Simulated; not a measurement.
# ScPt3: a response run at many settings, part 2 of 4

The task, for ScPt3: relax the cell, tighten the relaxation for response calculations and vary one setting at a time.

DFT PBE, scalar-relativistic, plane waves, PAW.

### Step 4. Full relaxation

Contents of input.yaml:

```yaml
crystal:
  lattice:
    - [4.0057809896, 0.0, 0.0]
    - [0.0, 4.0057809896, 0.0]
    - [0.0, 0.0, 4.0057809896]
  atoms:
    - { symbol: Sc, position: [0.0, 0.0, 0.0] }
    - { symbol: Pt, position: [0.0, 0.5, 0.5] }
    - { symbol: Pt, position: [0.5, 0.0, 0.5] }
    - { symbol: Pt, position: [0.5, 0.5, 0.0] }
basis:
  ecutwfc: 420
kpoints:
  mp_grid: { grid: [10, 10, 10] }
hamiltonian:
  xc: pbe
scf:
  occupations: { method: gaussian, width: 0.1 }
output:
  forces: true
  stress: true
  eigenvalues: true
  write_density: true
  write_potential: true
  elf: true
  volumetric_format: npy
relax:
  adjacent_minimum: "off"
  f_tol: 0.005
  max_steps: 80
  cell: { stress_tol: 0.05 }
```

Started as:

```
> dft run input.yaml --threads 1 --pin off --max-ram 2560MiB --backend cpu --events-out ev --progress --plain --runs-dir out
```

Standard output (excerpt; [...] marks lines left out):

```text
Warning: RAYON_NUM_THREADS=1 ignored (pool sized by the plan → 1); use --threads N
[...]
Pseudopotentials: kind: paw
Pseudopotential: Sc, paw, valence charge 11, recommended cutoff 420 eV (normal), Sc.paw
Pseudopotential: Pt, paw, valence charge 18, recommended cutoff 420 eV (normal), Pt.paw
Functional definition: PBE
[...]
Crystal: 4 atoms, lattice volume = 64.278 Å³
[...]
  cell:  # Å, volume = 64.2289 Å³
    - [4.004763205471359, 1.6049416203226964e-34, -3.209883240645393e-35]
    - [1.2839532962581572e-34, 4.004763205471359, 0.0]
    - [-3.209883240645393e-35, 0.0, 4.004763205471359]
  atoms:
    - { symbol: Sc, position: [7.174023302202773e-47, 9.109870859939997e-49, 6.923501853554422e-47] }
    - { symbol: Pt, position: [2.8009237779411164e-47, 0.5, 0.5] }
    - { symbol: Pt, position: [0.5, 8.194696601142672e-48, 0.5] }
    - { symbol: Pt, position: [0.5, 0.5, -1.8218900646343452e-47] }
```

Wall time 15 s (1 thread of AMD EPYC 9R14 (Zen 4), shared host); peak memory 0.49 GiB.

The steps of the relaxation:

| step | energy from step 1 (eV/cell) | largest force component (eV/Å) | pressure (GPa) | volume (Å³) |
| --- | --- | --- | --- | --- |
| 1 | 0.0000 | 0.0000 | -0.15 | 64.28 |
| 2 | 0.0000 | 0.0000 | 0.29 | 64.14 |
| 3 | 0.0000 | 0.0000 | 0.00 | 64.23 |
| 4 | 0.0000 | 0.0000 | 0.00 | 64.23 |

Step 1 is the start. Step 4 repeats the geometry before it on a plane-wave basis chosen anew for that cell, so its energy need not be comparable with the rows above. Step 2 was tried and not accepted.

|  | before | after | change |
| --- | --- | --- | --- |
| a (Å) | 4.006 | 4.005 | 0.0 % |
| b (Å) | 4.006 | 4.005 | 0.0 % |
| c (Å) | 4.006 | 4.005 | 0.0 % |
| volume (Å³/atom) | 16.07 | 16.06 | -0.1 % |
| shortest distance (Å) | 2.833 | 2.832 | 0.0 % |
| space group (0.01 Å) | Pm-3m | Pm-3m | same |

The run keeps the 48 symmetry operations of the start, so it could not have lowered the symmetry.

Density in a lattice plane of the grid's cell (edges 4.00 and 4.00 Å, at 0.000 of the third edge), which holds Sc and Pt.

Ten even steps from '0' (0.13 e/Å³) to '9' (11.63 e/Å³):
```
654310000000000000001345
443210000000000000001234
221100000000000000000112
000000000000000000000000
000000000000000000000000
000000000011111000000000
000000001234443210000000
000000002356765320000000
000000012578987521000000
000000013589998531000000
000000012578987521000000
000000002356765320000000
000000001234443210000000
000000000011111000000000
000000000000000000000000
000000000000000000000000
221100000000000000000112
443210000000000000001234
654310000000000000001345
665320000000000000002356
```
Columns run along the first of these edges and rows up along the second, over one cell in 24 and 20 even steps from the bottom left corner. Atoms in the plane (fractional): Sc at (0.00, 0.00), Pt at (0.50, 0.50).

ELF in the same plane.

Ten even steps from ' ' (0.00) to '@' (0.73):
```
::==##@@%%++::  ..::::::::::::::..  ::++%%@@##==
##%%@@@@##==......::----------::......==##@@@@%%
@@@@@@##==::....------------------....::==##@@@@
##**++--....::--==================--::....--++**
::::......::--======================--::......::
    ....::--====++++**********++++====--::....  
....::::--====++**####%%%%%%####**++====--::::..
::::::----====++##%%%%@@@@@@%%%%##++====----::::
::::------====**##%%@@@@@@@@@@%%##**====------::
::::------====**##%%@@@@@@@@@@%%##**====------::
::::------====**##%%@@@@@@@@@@%%##**====------::
::::::----====++##%%%%@@@@@@%%%%##++====----::::
....::::--====++**####%%%%%%####**++====--::::..
    ....::--====++++**********++++====--::....  
::::......::--======================--::......::
##**++--....::--==================--::....--++**
@@@@@@##==::....------------------....::==##@@@@
##%%@@@@##==......::----------::......==##@@@@%%
::==##@@%%++::  ..::::::::::::::..  ::++%%@@##==
  ..**@@@@**::  ....::::::::::....  ::**@@@@**..
```
Columns run along the first of these edges and rows up along the second, over one cell in 24 and 20 even steps from the bottom left corner. Atoms in the plane (fractional): Sc at (0.00, 0.00), Pt at (0.50, 0.50).

Both are smooth fields of the valence electrons: close to the nuclei they are not physical.

### Step 5. Tight relaxation for the response runs, with the smearing for a metal

Response functions are second derivatives at a minimum, so forces and stress are first brought close to zero on the mesh and occupations that the response runs use.

Contents of input.yaml:

```yaml
crystal:
  lattice:
    - [4.0047632055, 0.0, 0.0]
    - [0.0, 4.0047632055, 0.0]
    - [0.0, 0.0, 4.0047632055]
  atoms:
    - { symbol: Sc, position: [0.0, 0.0, 0.0] }
    - { symbol: Pt, position: [0.0, 0.5, 0.5] }
    - { symbol: Pt, position: [0.5, 0.0, 0.5] }
    - { symbol: Pt, position: [0.5, 0.5, 0.0] }
basis:
  ecutwfc: 420
kpoints:
  mp_grid: { grid: [10, 10, 10] }
hamiltonian:
  xc: pbe
scf:
  occupations: { method: fermi_dirac, width: 0.15 }
output:
  forces: true
  stress: true
  eigenvalues: true
relax:
  adjacent_minimum: "off"
  f_tol: 0.001
  max_steps: 60
  cell: { stress_tol: 0.01 }
```

Started as:

```
> dft run input.yaml --threads 1 --pin off --max-ram 2560MiB --backend cpu --events-out ev --progress --plain --runs-dir out
```

Standard output:

```text
Warning: RAYON_NUM_THREADS=1 ignored (pool sized by the plan → 1); use --threads N
band count auto-derived: 40 (N_el = 65.0; filled up to band 33; 39 by the electrons, moments and atoms)
[... 9 set-up lines as earlier in the session ...]
Crystal: 4 atoms, lattice volume = 64.229 Å³
Basis set: ecut = 420 eV, 1237 PW (Γ), exchange–correlation on 54×54×54 points (8 copies of the dense FFT grid, shifted against one another)
Bands: 40, of which v1, the nominal top of the filled ones, is band 33 counted from 1 (32 counted from 0)
[... 2 set-up lines as earlier in the session ...]
k-points: 56 of 1000
[... 8 set-up lines as earlier in the session ...]
SCF iter   1: F=—  HF=-39709.130111 eV  |F-HF|=—  |Δ(HF+E_count)|=         —  Δρ=3.81e-3  dr2=1.48e-2  ethr=1.77e-3  ⟨swp⟩=5.0  Hψ=6944  notcnv=0
preconditioner: auto → Kerker (q_TF=auto, 2.734 Å⁻¹)  [metal: Δε(μ)=0.023 eV  Ē_g=10.222 eV  σ=0.150 eV  W_gap=0.04  n_scr=26 (ndim 8)  ℏωp=28.9 eV  f_vac=0.000  D(μ)=2.39/eV (n_scr^D=18)]
SCF iter   2: F=—  HF=-39709.132342 eV  |F-HF|=—  |Δ(HF+E_count)|=   2.23e-3  Δρ=2.26e-3  dr2=5.85e-3  ethr=2.27e-5  ⟨swp⟩=1.9  Hψ=3224  notcnv=0
SCF iter   3: F=—  HF=-39709.131817 eV  |F-HF|=—  |Δ(HF+E_count)|=   5.26e-4  Δρ=3.72e-4  dr2=1.79e-4  ethr=9.00e-6  ⟨swp⟩=1.3  Hψ=2275  notcnv=0
SCF iter   4: F=—  HF=-39709.131780 eV  |F-HF|=—  |Δ(HF+E_count)|=   3.71e-5  Δρ=9.25e-5  dr2=5.67e-6  ethr=2.75e-7  ⟨swp⟩=2.2  Hψ=3073  notcnv=0
SCF iter   5: F=—  HF=-39709.131801 eV  |F-HF|=—  |Δ(HF+E_count)|=   2.09e-5  Δρ=2.24e-5  dr2=3.06e-7  ethr=8.72e-9  ⟨swp⟩=2.0  Hψ=3153  notcnv=0
SCF iter   6: F=-39709.131801 eV  HF=-39709.131801 eV  |F-HF|=1.84e-8  |Δ(HF+E_count)|=   3.37e-8  Δρ=6.73e-6  dr2=3.28e-8  ethr=1.54e-10  ⟨swp⟩=4.8  Hψ=7682  notcnv=0
SCF 1 converged in 6 iterations: F = -39709.131801 eV  dr2 = 3.28e-8
relax step   1: F+E_penalty+E_count = -39709.13180056 eV  Δ(F+E_penalty+E_count) = +0.000e0 eV  max|allowed force component| = 3.153e-28 eV/Å  Δτ_max = 0.0000 Å  P = +0.421 GPa  Ω = 64.229 Å³  (6 SCF iters, dr2 threshold 1.00e-7 eV, accepted)
Crystal: 4 atoms, lattice volume = 64.617 Å³
[... 2 set-up lines as earlier in the session ...]
iter 1 solved again at ethr=4.80e-6 eV; its pass at ethr=3.10e-3 eV (dr2=3.12e-3 eV) is discarded
SCF iter   1: F=—  HF=-39709.131760 eV  |F-HF|=—  |Δ(HF+E_count)|=         —  Δρ=1.60e-3  dr2=3.40e-3  ethr=4.80e-6  ⟨swp⟩=2.0  Hψ=8513  notcnv=0
preconditioner: auto → Kerker (q_TF=auto, 2.731 Å⁻¹)  [metal: Δε(μ)=0.022 eV  Ē_g=10.221 eV  σ=0.150 eV  W_gap=0.04  n_scr=26 (ndim 8)  ℏωp=28.8 eV  f_vac=0.000  D(μ)=2.44/eV (n_scr^D=18)]
SCF iter   2: F=—  HF=-39709.131405 eV  |F-HF|=—  |Δ(HF+E_count)|=   3.55e-4  Δρ=8.77e-4  dr2=1.18e-3  ethr=4.80e-6  ⟨swp⟩=1.0  Hψ=2240  notcnv=0
SCF iter   3: F=—  HF=-39709.131206 eV  |F-HF|=—  |Δ(HF+E_count)|=   1.98e-4  Δρ=1.53e-4  dr2=4.07e-5  ethr=1.82e-6  ⟨swp⟩=1.2  Hψ=2252  notcnv=0
SCF iter   4: F=—  HF=-39709.131224 eV  |F-HF|=—  |Δ(HF+E_count)|=   1.75e-5  Δρ=3.55e-5  dr2=1.03e-6  ethr=6.26e-8  ⟨swp⟩=1.9  Hψ=2598  notcnv=0
iter 5 did not close the SCF: its close was put off for the readings that it lacked (scf_convergence_deferred on its scf_iter line)
SCF iter   5: F=-39709.131224 eV  HF=-39709.131224 eV  |F-HF|=5.40e-9  |Δ(HF+E_count)|=   1.30e-7  Δρ=6.70e-6  dr2=2.81e-8  ethr=1.58e-9  ⟨swp⟩=2.2  Hψ=3016  notcnv=0
SCF iter   6: F=-39709.131224 eV  HF=-39709.131224 eV  |F-HF|=7.20e-10  |Δ(HF+E_count)|=  7.64e-10  Δρ=1.88e-6  dr2=2.61e-9  ethr=4.32e-11  ⟨swp⟩=2.0  Hψ=6640  notcnv=0
SCF 2 converged in 6 iterations: F = -39709.131224 eV  dr2 = 2.61e-9
relax step   2: F+E_penalty+E_count = -39709.13122382 eV  Δ(F+E_penalty+E_count) = +5.767e-4 eV  max|allowed force component| = 2.193e-28 eV/Å  Δτ_max = 0.0000 Å  P = -0.764 GPa  Ω = 64.617 Å³  energy of the carried Pulay correction = -1.529e-4 eV  (6 SCF iters, dr2 threshold 4.00e-7 eV, rejected (line search))
Crystal: 4 atoms, lattice volume = 64.366 Å³
iter 1 solved again at ethr=2.04e-6 eV; its pass at ethr=3.10e-3 eV (dr2=1.32e-3 eV) is discarded
SCF iter   1: F=—  HF=-39709.132130 eV  |F-HF|=—  |Δ(HF+E_count)|=         —  Δρ=1.03e-3  dr2=1.40e-3  ethr=2.04e-6  ⟨swp⟩=1.8  Hψ=8093  notcnv=0
preconditioner: auto → Kerker (q_TF=auto, 2.733 Å⁻¹)  [metal: Δε(μ)=0.024 eV  Ē_g=10.225 eV  σ=0.150 eV  W_gap=0.04  n_scr=26 (ndim 8)  ℏωp=28.9 eV  f_vac=0.000  D(μ)=2.41/eV (n_scr^D=18)]
SCF iter   2: F=—  HF=-39709.131985 eV  |F-HF|=—  |Δ(HF+E_count)|=   1.45e-4  Δρ=5.67e-4  dr2=4.90e-4  ethr=2.04e-6  ⟨swp⟩=1.0  Hψ=2240  notcnv=0
SCF iter   3: F=—  HF=-39709.131903 eV  |F-HF|=—  |Δ(HF+E_count)|=   8.23e-5  Δρ=9.94e-5  dr2=1.63e-5  ethr=7.54e-7  ⟨swp⟩=1.2  Hψ=2254  notcnv=0
SCF iter   4: F=—  HF=-39709.131927 eV  |F-HF|=—  |Δ(HF+E_count)|=   2.39e-5  Δρ=2.30e-5  dr2=4.07e-7  ethr=2.51e-8  ⟨swp⟩=2.4  Hψ=3064  notcnv=0
SCF iter   5: F=—  HF=-39709.131925 eV  |F-HF|=—  |Δ(HF+E_count)|=   2.01e-6  Δρ=3.91e-6  dr2=9.82e-9  ethr=6.26e-10  ⟨swp⟩=2.2  Hψ=2941  notcnv=0
SCF iter   6: F=—  HF=-39709.131925 eV  |F-HF|=—  |Δ(HF+E_count)|=  2.76e-10  Δρ=1.13e-6  dr2=9.33e-10  ethr=1.51e-11  ⟨swp⟩=2.1  Hψ=3161  notcnv=0
SCF iter   7: F=—  HF=-39709.131925 eV  |F-HF|=—  |Δ(HF+E_count)|=  3.64e-11  Δρ=2.66e-7  dr2=5.37e-11  ethr=1.44e-12  ⟨swp⟩=2.0  Hψ=3116  notcnv=0
SCF iter   8: F=—  HF=-39709.131925 eV  |F-HF|=—  |Δ(HF+E_count)|=  7.28e-12  Δρ=7.60e-8  dr2=3.51e-12  ethr=1.00e-12  ⟨swp⟩=1.0  Hψ=2240  notcnv=0
SCF iter   9: F=-39709.131925 eV  HF=-39709.131925 eV  |F-HF|=7.28e-12  |Δ(HF+E_count)|=    0.00e0  Δρ=1.60e-8  dr2=1.09e-13  ethr=1.00e-12  ⟨swp⟩=4.0  Hψ=7079  notcnv=0
SCF 3 converged in 9 iterations: F = -39709.131925 eV  dr2 = 1.09e-13
relax step   3: F+E_penalty+E_count = -39709.13192502 eV  Δ(F+E_penalty+E_count) = -1.245e-4 eV  max|allowed force component| = 1.354e-28 eV/Å  Δτ_max = 0.0000 Å  P = -0.003 GPa  Ω = 64.366 Å³  energy of the carried Pulay correction = -5.426e-5 eV  (9 SCF iters, accepted)
[... 1 set-up line as earlier in the session ...]
iter 1 solved again at ethr=1.08e-8 eV; its pass at ethr=3.10e-3 eV (dr2=7.03e-6 eV) is discarded
SCF iter   1: F=—  HF=-39709.131944 eV  |F-HF|=—  |Δ(HF+E_count)|=         —  Δρ=4.26e-6  dr2=2.12e-9  ethr=1.08e-8  ⟨swp⟩=4.1  Hψ=13893  notcnv=0
preconditioner: auto → Kerker (q_TF=auto, 2.733 Å⁻¹)  [metal: Δε(μ)=0.024 eV  Ē_g=10.234 eV  σ=0.150 eV  W_gap=0.04  n_scr=26 (ndim 8)  ℏωp=28.9 eV  f_vac=0.000  D(μ)=2.41/eV (n_scr^D=18)]
SCF iter   2: F=—  HF=-39709.131965 eV  |F-HF|=—  |Δ(HF+E_count)|=   2.05e-5  Δρ=2.25e-6  dr2=5.33e-10  ethr=3.26e-12  ⟨swp⟩=2.6  Hψ=4496  notcnv=0
SCF iter   3: F=—  HF=-39709.131965 eV  |F-HF|=—  |Δ(HF+E_count)|=  2.62e-10  Δρ=5.66e-7  dr2=3.41e-11  ethr=1.00e-12  ⟨swp⟩=3.0  Hψ=4060  notcnv=0
SCF iter   4: F=—  HF=-39709.131965 eV  |F-HF|=—  |Δ(HF+E_count)|=  5.09e-11  Δρ=6.14e-8  dr2=1.69e-12  ethr=1.00e-12  ⟨swp⟩=1.0  Hψ=2240  notcnv=0
iter 5 did not close the SCF: its close was put off for the readings that it lacked (scf_convergence_deferred on its scf_iter line)
SCF iter   5: F=-39709.131965 eV  HF=-39709.131965 eV  |F-HF|=0.00e0  |Δ(HF+E_count)|=  1.46e-11  Δρ=1.49e-8  dr2=2.60e-13  ethr=1.00e-12  ⟨swp⟩=1.0  Hψ=2240  notcnv=0
iter 6 did not close the SCF: its close was put off for the readings that it lacked (scf_convergence_deferred on its scf_iter line)
SCF iter   6: F=-39709.131965 eV  HF=-39709.131965 eV  |F-HF|=3.64e-11  |Δ(HF+E_count)|=  1.46e-11  Δρ=9.52e-9  dr2=2.68e-14  ethr=1.00e-12  ⟨swp⟩=1.0  Hψ=2240  notcnv=0
iter 7 did not close the SCF: its close was put off for the readings that it lacked (scf_convergence_deferred on its scf_iter line)
SCF iter   7: F=-39709.131965 eV  HF=-39709.131965 eV  |F-HF|=2.91e-11  |Δ(HF+E_count)|=  2.91e-11  Δρ=3.21e-9  dr2=3.07e-15  ethr=1.00e-12  ⟨swp⟩=1.0  Hψ=2240  notcnv=0
iter 8 did not close the SCF: its close was put off for the readings that it lacked (scf_convergence_deferred on its scf_iter line)
SCF iter   8: F=-39709.131965 eV  HF=-39709.131965 eV  |F-HF|=0.00e0  |Δ(HF+E_count)|=  1.46e-11  Δρ=2.40e-10  dr2=2.17e-17  ethr=1.00e-12  ⟨swp⟩=1.0  Hψ=2240  notcnv=0
SCF iter   9: F=-39709.131965 eV  HF=-39709.131965 eV  |F-HF|=1.46e-11  |Δ(HF+E_count)|=  1.46e-11  Δρ=6.64e-11  dr2=1.23e-18  ethr=1.00e-12  ⟨swp⟩=1.0  Hψ=4704  notcnv=0
SCF 4 converged in 9 iterations: F = -39709.131965 eV  dr2 = 1.23e-18
relax step   4: F+E_penalty+E_count = -39709.13196497 eV  Δ(F+E_penalty+E_count) = -3.995e-5 eV  max|allowed force component| = 4.444e-29 eV/Å  Δτ_max = 0.0000 Å  P = -0.004 GPa  Ω = 64.366 Å³  stress off target by 3.77e-3 GPa  SCF on the basis re-selected at this cell (its energy is not comparable with the rows above)  (9 SCF iters)
basis re-selected at this cell: Δ(F+E_penalty+E_count) = -3.995e-5 eV, ΔP = -0.000 GPa vs the last step (what re-selecting the basis moved, of the pressure what is left beyond the Pulay correction that the steps carried, after the strain that the cell walked since its last selection, with what the two solves' SCF thresholds leave and, on support functions, any second-order correction that the steps lacked; it is no measure of the basis error at this ecutwfc). This SCF's stress stands 3.77e-3 GPa from its target on what of the cell is left free (relax.cell.stress_tol is 1.00e-2 GPa) and its largest allowed force component is 4.44e-29 eV/Å (relax.f_tol is 1.00e-3 eV/Å): within both
SCF converged after 9 iterations
Free energy (F): -39709.131965 eV
Harris-Foulkes:  -39709.131965 eV  (|F-HF|=1.46e-11)
Internal energy: -39708.956690 eV  (E = F + TS)
E sigma→0 (E₀):  -39709.044327 eV
Entropy (-TS):   -0.175275 eV (-43.819 meV/atom)
Fermi energy:    19.866086 eV
--- Per-component energies (eV) ---
  E_band       = -615.947688
  E_kinetic    = 2177.210124
  E_local      = -5562.975715  (includes V_loc(G=0)·N_el)
  E_nonlocal   = 677.901984
  E_hartree    = 2057.484697
  E_xc         = -892.939760
  E_vxc        = -1041.990659  (∫ρ·V_xc dr)
  E_paw        = -29316.587383  (= ΣΔE_a)
  E_vpaw       = -981.063440  (= ΣTr[D̂ρ^β])
  E_aug_tail   = 0.000623  (compensation charges beyond the density's cutoff)
  E_ewald      = -8849.051260
  E_smearing   = -0.175275  (= −TS)
  E_closure    = -0.000000  (closes the sum)
  Σ components = -39709.131965   (vs F -39709.131965, Δ=0.00e0)
--- Forces (eV/Å), atoms counted from 1 ---
  atom   1  Sc     0.00000000    -0.00000000     0.00000000
  atom   2  Pt     0.00000000     0.00000000    -0.00000000
  atom   3  Pt    -0.00000000    -0.00000000     0.00000000
  atom   4  Pt    -0.00000000    -0.00000000    -0.00000000
  max |Σ_I F_I| component: 9.15e-29 eV/Å
--- Stress (GPa, compression-positive) ---
       -0.003767      -0.000000      -0.000000
       -0.000000      -0.003767      -0.000000
       -0.000000      -0.000000      -0.003767
  P = ⅓ Tr σ = -0.0038 GPa (-0.038 kbar)
--- Band table (eV; the first three rows and the last of 56) ---
  k-point 0: bands = ["-78.3798", "-78.3557", "-78.3557", "-32.7188", "-32.7188", "-32.7188", "-32.5588", "-32.5588", "-32.5588", "-32.4683", "-32.4683", "-32.4683", "-29.2574", "-7.8954", "-7.8954", "-7.8954", "11.0465", "13.8319", "14.0962", "14.0962", "14.3652", "14.3652", "14.3652", "17.2224", "17.2224", "17.2224", "18.8437", "18.8437", "19.8196", "20.2958", "20.2958", "20.2958", "22.2594", "22.2594", "22.2594", "23.0657", "23.0657", "24.1014", "24.1014", "24.1014"]
  k-point 1: bands = ["-78.3793", "-78.3562", "-78.3557", "-32.7153", "-32.7153", "-32.7132", "-32.5597", "-32.5597", "-32.5590", "-32.4750", "-32.4709", "-32.4709", "-29.2566", "-7.9002", "-7.8961", "-7.8961", "11.1717", "13.9079", "14.1414", "14.1989", "14.4075", "14.4396", "14.4396", "17.1546", "17.2525", "17.2525", "18.7441", "18.8535", "19.7153", "19.8499", "19.8499", "20.2961", "21.4673", "22.4077", "22.4077", "23.0137", "23.2286", "24.0918", "24.3197", "24.3197"]
  k-point 2: bands = ["-78.3778", "-78.3577", "-78.3557", "-32.7057", "-32.7057", "-32.6967", "-32.5627", "-32.5627", "-32.5596", "-32.4941", "-32.4777", "-32.4777", "-29.2545", "-7.9127", "-7.8980", "-7.8980", "11.5367", "14.1166", "14.2623", "14.4955", "14.5283", "14.6606", "14.6606", "16.9678", "17.3215", "17.3215", "18.4607", "18.8670", "19.0127", "19.0127", "19.4168", "20.0816", "20.2969", "22.3255", "22.3255", "22.8717", "23.1724", "24.0677", "25.0874", "25.0874"]
  k-point 55: bands = ["-78.3637", "-78.3637", "-78.3637", "-32.8039", "-32.6865", "-32.6865", "-32.6865", "-32.4879", "-32.4879", "-32.4718", "-32.4718", "-32.4718", "-29.2534", "-7.9169", "-7.9169", "-7.9169", "13.6328", "13.6328", "13.6328", "14.2542", "16.3178", "16.3178", "16.3178", "17.1950", "17.1950", "17.1950", "17.7875", "17.7875", "19.6292", "19.8734", "19.8734", "19.8734", "20.2467", "20.2467", "20.2467", "22.3707", "22.3707", "22.3707", "23.6435", "23.6435"]
--- Relaxed structure (3 steps of the walk, 2 accepted, 1 SCFs on fresh bases) ---
  F+E_penalty+E_count = -39709.13196497 eV   max|allowed force component| = 4.444e-29 eV/Å   (the final SCF, on the basis selected at the relaxed cell)
  cell:  # Å, volume = 64.3664 Å³
    - [4.007617950109131, 2.8888949165808538e-34, 0.0]
    - [2.8888949165808538e-34, 4.007617950109131, 0.0]
    - [0.0, -8.024708101613482e-36, 4.007617950109131]
  atoms:
    - { symbol: Sc, position: [-1.2198939105776596e-46, 2.2780465183523035e-49, 3.644874429363688e-48] }
    - { symbol: Pt, position: [-6.367594645323647e-47, 0.49999999999999994, 0.49999999999999994] }
    - { symbol: Pt, position: [0.49999999999999994, 1.115946085581244e-47, 0.49999999999999994] }
    - { symbol: Pt, position: [0.49999999999999994, 0.49999999999999994, -1.0934623288091066e-47] }
```

Wall time 15 s (1 thread of AMD EPYC 9R14 (Zen 4), shared host); peak memory 0.48 GiB.

The steps of the relaxation:

```csv
step,E - E(step 1) (eV/cell),largest force component (eV/Å),pressure (GPa),volume (Å³)
1,0.0000,0.0000,0.42,64.23
2,0.0006,0.0000,-0.76,64.62
3,-0.0001,0.0000,0.00,64.37
4,-0.0002,0.0000,0.00,64.37
```

Step 1 is the start. Step 4 repeats the geometry before it on a plane-wave basis chosen anew for that cell, so its energy need not be comparable with the rows above. Step 2 was tried and not accepted.

|  | before | after | change |
| --- | --- | --- | --- |
| a (Å) | 4.005 | 4.008 | +0.1 % |
| b (Å) | 4.005 | 4.008 | +0.1 % |
| c (Å) | 4.005 | 4.008 | +0.1 % |
| volume (Å³/atom) | 16.06 | 16.09 | +0.2 % |
| shortest distance (Å) | 2.832 | 2.834 | +0.1 % |
| space group (0.01 Å) | Pm-3m | Pm-3m | same |

Forces and stress were held to the start's 48 operations: a distortion of lower symmetry was not tested.

(Part 2 of 4 ends here.)
